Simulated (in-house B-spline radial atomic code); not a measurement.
# Md⁴⁰⁺: binding energies from hole states

Aim: the cost of two holes at once in Md⁴⁰⁺, against the sum of the two single holes.

Program: in-house B-spline radial atomic code version 1. Level of theory: Dirac-Hartree-Fock, average of configuration, Fermi nucleus, basis-set limit. These are calculated values, not measurements, unless marked.

## 1. What is computed

```
element       : mendelevium (Z = 101)
charge        : +40
electrons     : 61
configuration : [Kr] 4d10 4f14 5s1
Hamiltonian   : Dirac-Coulomb
nucleus       : Fermi, rms radius 5.892 fm
```

Outer shells as boxes (Hund's rule):

[Kr] 4d10 4f14 5s1
```
[Kr] core
4d [↑↓][↑↓][↑↓][↑↓][↑↓]
4f [↑↓][↑↓][↑↓][↑↓][↑↓][↑↓][↑↓]
5s [↑ ]
```

The boxes draw the filling by Hund's rule, which heavy ions in jj coupling don't follow; these runs average over all states of the configuration.

Input settings:

```ini
Z = 101
electrons = 61.0
configuration = [Kr] 4d10 4f14 5s1
hamiltonian = dirac
method = hf
spin_polarised = False
nucleus = fermi
rms_radius = 5.892056891708521
mass_number = 258
atomic_mass = 258.098433634
speed_of_light = 137.035999084
```

The reference is known from an earlier run: -34964.098423 hartree in all. Up to eight levels, counted from the top:

```csv
orbital,occupation,energy (eV),<r> (bohr)
4s1/2,2,-3390.60,0.2719
4p1/2,2,-3187.55,0.2685
4p3/2,4,-2769.86,0.3037
4d3/2,4,-2453.49,0.2956
4d5/2,6,-2378.02,0.3056
4f5/2,6,-1965.79,0.2842
4f7/2,8,-1944.47,0.2889
5s1/2,1,-1670.12,0.5103
```

Single holes known from earlier runs (ΔSCF): 1s 148025.1 eV, 2p1/2 29047.2 eV, 2p3/2 22884.7 eV, 3p3/2 6983.91 eV, 4f7/2 1940.14 eV.

## 2. The 2p1/2 and 3p3/2 holes

In configurations, a minus sign after the shell means j = l − 1/2 and a plus sign j = l + 1/2; the count of electrons follows.

The settings differ from step 1 so:

```diff
@@ -1,4 +1,4 @@
 Z = 101
-electrons = 61.0
-configuration = [Kr] 4d10 4f14 5s1
+electrons = 59.0
+configuration = 1s2 2s2 2p-1 2p+4 3s2 3p-2 3p+3 3d10 4s2 4p6 4d10 4f14 5s1
 hamiltonian = dirac
```

The program writes no log. Results of the run, from its result record (rounded, main fields):

```text
{
  "status": "converged",
  "scf [iteration, energy, orbital gradient]": [
    [1, -33376.4710549, 8.99],
    [2, -33604.4690063, 3.43],
    [3, -33629.5852049, 1.1],
    [4, -33632.6712038, 0.362],
    [5, -33633.0243861, 0.132],
    [6, -33633.0699128, 0.00371],
    [7, -33633.0699454, 5.52e-05],
    [8, -33633.0699454, 1.47e-06],
    [9, -33633.0699454, 1.03e-07]
  ],
  "energy [hartree]": {"total": -33633.0699454, "kinetic": 43410.5252103, "nuclear": -85322.9303296, "coulomb": 8732.72540296, "exact_exchange": -453.390229034},
  "breit [hartree]": {"gaunt": 52.01215, "retardation": -5.390079, "frequency_dependence": -1.529855},
  "qed [hartree]": {"self_energy": 50.90269, "uehling": -14.84022, "wichmann_kroll": 0.866866},
  "recoil [hartree]": 0.04277296,
  "total_with_corrections [hartree]": -33551.0056145,
  "orbitals [hartree, bohr; first row names the columns]": [
    ["name", "occ", "eps", "<r>"],
    ["1s1/2", 2.0, -5479.221, 0.011799],
    ["2s1/2", 2.0, -1126.0907, 0.048405],
    ["2p1/2", 1.0, -1096.2551, 0.038739],
    ["2p3/2", 4.0, -865.01125, 0.050002],
    ["3s1/2", 2.0, -339.41076, 0.12582],
    ["3p1/2", 2.0, -324.28287, 0.11726],
    ["3p3/2", 3.0, -269.20589, 0.13766],
    ["3d3/2", 4.0, -245.52646, 0.11748],
    ["3d5/2", 6.0, -234.76583, 0.12313],
    ["4s1/2", 2.0, -131.80662, 0.26764],
    ["4p1/2", 2.0, -124.45216, 0.26362],
    ["4p3/2", 4.0, -108.46634, 0.29746],
    ["4d3/2", 4.0, -96.972068, 0.28826],
    ["4d5/2", 6.0, -94.048213, 0.29797],
    ["4f5/2", 6.0, -78.856047, 0.27475],
    ["4f7/2", 8.0, -77.945615, 0.27951],
    ["5s1/2", 1.0, -65.843746, 0.49834]
  ],
  "sum_r [bohr^k]": {"-1": 845.1017, "1": 12.04306, "2": 3.55216},
  "energy_minus_base [hartree]": 1331.02848,
  "energy_minus_base_with_corrections [hartree]": 1324.73468
}
```

Wall time 0.69 s (1 thread, shared host).

energy_minus_base is the energy less that of the reference run.

## 3. The 3p3/2 and 4f7/2 holes

The settings differ from step 2 so:

```diff
@@ -2,3 +2,3 @@
 electrons = 59.0
-configuration = 1s2 2s2 2p-1 2p+4 3s2 3p-2 3p+3 3d10 4s2 4p6 4d10 4f14 5s1
+configuration = 1s2 2s2 2p6 3s2 3p-2 3p+3 3d10 4s2 4p6 4d10 4f-6 4f+7 5s1
 hamiltonian = dirac
```

From the record:

```text
{
  "status": "converged",
  "scf [iteration, energy, orbital gradient]": [
    [1, -34409.7066723, 8.67],
    [2, -34610.3053387, 3.04],
    [3, -34630.1188977, 0.989],
    [4, -34632.6098286, 0.34],
    [5, -34632.9084063, 0.117],
    [6, -34632.9438771, 0.00316],
    [7, -34632.9439002, 5.77e-05],
    [8, -34632.9439002, 1.31e-06],
    [9, -34632.9439002, 9.44e-08]
  ],
  "energy [hartree]": {"total": -34632.9439002, "kinetic": 45131.8799033, "nuclear": -88275.4875874, "coulomb": 8990.43730552, "exact_exchange": -479.773521603},
  "breit [hartree]": {"gaunt": 57.85738, "retardation": -5.93538, "frequency_dependence": -1.495461},
  "qed [hartree]": {"self_energy": 51.37311, "uehling": -15.01011, "wichmann_kroll": 0.879511},
  "recoil [hartree]": 0.04039854,
  "total_with_corrections [hartree]": -34545.2344499,
  "orbitals [hartree, bohr; first row names the columns]": [
    ["name", "occ", "eps", "<r>"],
    ["1s1/2", 2.0, -5454.0735, 0.01181],
    ["2s1/2", 2.0, -1113.9907, 0.048598],
    ["2p1/2", 2.0, -1079.591, 0.03879],
    ["2p3/2", 4.0, -852.33828, 0.050305],
    ["3s1/2", 2.0, -335.32397, 0.12669],
    ["3p1/2", 2.0, -320.00365, 0.11831],
    ["3p3/2", 3.0, -265.46388, 0.13887],
    ["3d3/2", 4.0, -241.49825, 0.11877],
    ["3d5/2", 6.0, -230.81935, 0.12448],
    ["4s1/2", 2.0, -130.75501, 0.26943],
    ["4p1/2", 2.0, -123.40215, 0.26564],
    ["4p3/2", 4.0, -107.5247, 0.29978],
    ["4d3/2", 4.0, -96.125567, 0.29085],
    ["4d5/2", 6.0, -93.126132, 0.30078],
    ["4f5/2", 6.0, -78.375636, 0.27727],
    ["4f7/2", 7.0, -77.459579, 0.28199],
    ["5s1/2", 1.0, -65.517584, 0.50069]
  ],
  "sum_r [bohr^k]": {"-1": 874.3374, "1": 11.90374, "2": 3.522564},
  "energy_minus_base [hartree]": 331.154523,
  "energy_minus_base_with_corrections [hartree]": 330.505848
}
```

Wall time 0.67 s (1 thread, shared host).

## 4. The 2p3/2 and 2p1/2 holes

The settings differ from step 3 so:

```diff
@@ -2,3 +2,3 @@
 electrons = 59.0
-configuration = 1s2 2s2 2p6 3s2 3p-2 3p+3 3d10 4s2 4p6 4d10 4f-6 4f+7 5s1
+configuration = 1s2 2s2 2p-1 2p+3 3s2 3p6 3d10 4s2 4p6 4d10 4f14 5s1
 hamiltonian = dirac
```

From the record:

```text
{
  "status": "converged",
  "scf [iteration, energy, orbital gradient]": [
    [1, -32773.2264286, 9.06],
    [2, -33009.1324907, 3.25],
    [3, -33036.0707453, 1.08],
    [4, -33039.3454062, 0.356],
    [5, -33039.7141653, 0.121],
    [6, -33039.7629222, 0.00356],
    [7, -33039.7629519, 4.47e-05],
    [8, -33039.7629519, 1.79e-06],
    [9, -33039.7629519, 9.68e-08]
  ],
  "energy [hartree]": {"total": -33039.7629519, "kinetic": 42810.8374839, "nuclear": -84018.5989258, "coulomb": 8608.40514775, "exact_exchange": -440.406657759},
  "breit [hartree]": {"gaunt": 49.20213, "retardation": -4.938924, "frequency_dependence": -1.271342},
  "qed [hartree]": {"self_energy": 50.67796, "uehling": -14.85714, "wichmann_kroll": 0.8675308},
  "recoil [hartree]": 0.04371003,
  "total_with_corrections [hartree]": -32960.0390313,
  "orbitals [hartree, bohr; first row names the columns]": [
    ["name", "occ", "eps", "<r>"],
    ["1s1/2", 2.0, -5491.5922, 0.011796],
    ["2s1/2", 2.0, -1132.687, 0.048292],
    ["2p1/2", 1.0, -1105.2882, 0.038615],
    ["2p3/2", 3.0, -872.84525, 0.049966],
    ["3s1/2", 2.0, -341.77889, 0.12532],
    ["3p1/2", 2.0, -326.71649, 0.11664],
    ["3p3/2", 4.0, -270.73339, 0.13648],
    ["3d3/2", 4.0, -247.70709, 0.11661],
    ["3d5/2", 6.0, -236.69139, 0.1224],
    ["4s1/2", 2.0, -132.22195, 0.26685],
    ["4p1/2", 2.0, -124.92722, 0.26266],
    ["4p3/2", 4.0, -108.85318, 0.29684],
    ["4d3/2", 4.0, -97.361568, 0.28703],
    ["4d5/2", 6.0, -94.357193, 0.2969],
    ["4f5/2", 6.0, -78.878976, 0.27421],
    ["4f7/2", 8.0, -77.990403, 0.27889],
    ["5s1/2", 1.0, -65.983428, 0.49732]
  ],
  "sum_r [bohr^k]": {"-1": 832.188, "1": 12.08897, "2": 3.549196},
  "energy_minus_base [hartree]": 1924.33547,
  "energy_minus_base_with_corrections [hartree]": 1915.70127
}
```

Wall time 0.68 s (1 thread, shared host).

## 5. The 1s and 1s holes

The settings differ from step 4 so:

```diff
@@ -2,3 +2,3 @@
 electrons = 59.0
-configuration = 1s2 2s2 2p-1 2p+3 3s2 3p6 3d10 4s2 4p6 4d10 4f14 5s1
+configuration = 2s2 2p6 3s2 3p6 3d10 4s2 4p6 4d10 4f14 5s1
 hamiltonian = dirac
```

From the record:

```text
{
  "status": "converged",
  "scf [iteration, energy, orbital gradient]": [
    [1, -23734.8916668, 9.08],
    [2, -23977.0721201, 3.3],
    [3, -24005.1080218, 1.1],
    [4, -24008.5054258, 0.359],
    [5, -24008.8859688, 0.124],
    [6, -24008.93665, 0.00315],
    [7, -24008.9366727, 2.77e-05],
    [8, -24008.9366727, 2.42e-06],
    [9, -24008.9366727, 1.12e-07]
  ],
  "energy [hartree]": {"total": -24008.9366727, "kinetic": 29454.4936705, "nuclear": -61459.1322769, "coulomb": 8402.36461643, "exact_exchange": -406.662682662},
  "breit [hartree]": {"gaunt": 20.24125, "retardation": -2.081451, "frequency_dependence": -0.1130928},
  "qed [hartree]": {"self_energy": 14.00842, "uehling": -3.476805, "wichmann_kroll": 0.2031704},
  "recoil [hartree]": 0.0340784,
  "total_with_corrections [hartree]": -23980.121106,
  "orbitals [hartree, bohr; first row names the columns]": [
    ["name", "occ", "eps", "<r>"],
    ["2s1/2", 2.0, -1147.7901, 0.047821],
    ["2p1/2", 2.0, -1126.8212, 0.037753],
    ["2p3/2", 4.0, -882.89701, 0.049288],
    ["3s1/2", 2.0, -344.48176, 0.12452],
    ["3p1/2", 2.0, -331.34172, 0.11542],
    ["3p3/2", 4.0, -272.78409, 0.13576],
    ["3d3/2", 4.0, -248.29562, 0.11615],
    ["3d5/2", 6.0, -236.99713, 0.12208],
    ["4s1/2", 2.0, -132.96994, 0.26552],
    ["4p1/2", 2.0, -126.15251, 0.26041],
    ["4p3/2", 4.0, -109.41238, 0.29544],
    ["4d3/2", 4.0, -97.532171, 0.28638],
    ["4d5/2", 6.0, -94.445258, 0.2965],
    ["4f5/2", 6.0, -78.757694, 0.27459],
    ["4f7/2", 8.0, -77.87391, 0.27928],
    ["5s1/2", 1.0, -66.243468, 0.4954]
  ],
  "sum_r [bohr^k]": {"-1": 608.582, "1": 12.12358, "2": 3.540114},
  "energy_minus_base [hartree]": 10955.1618,
  "energy_minus_base_with_corrections [hartree]": 10895.6192
}
```

It took 0.61 s on 1 thread, shared host.

## 6. Results

| two holes | ΔSCF (eV) | less the two single holes (eV) |
| --- | --- | --- |
| 2p1/2 and 3p3/2 | 36219.1 | 188.00 |
| 3p3/2 and 4f7/2 | 9011.17 | 87.13 |
| 2p3/2 and 2p1/2 | 52363.8 | 431.87 |
| 1s and 1s | 298105.1 | 2054.90 |

What this shows: Two holes cost more than the sum of each, because the second electron leaves a more charged ion. The excess runs from 87.1 eV (3p3/2 and 4f7/2) to 2054.9 eV (1s and 1s); it tends to be largest where both holes are compact. Two partly filled shells share a symmetry and can mix in the average, which may lower the energy, in these hole states: 1s. Values are for the free ion, measured from the vacuum level.
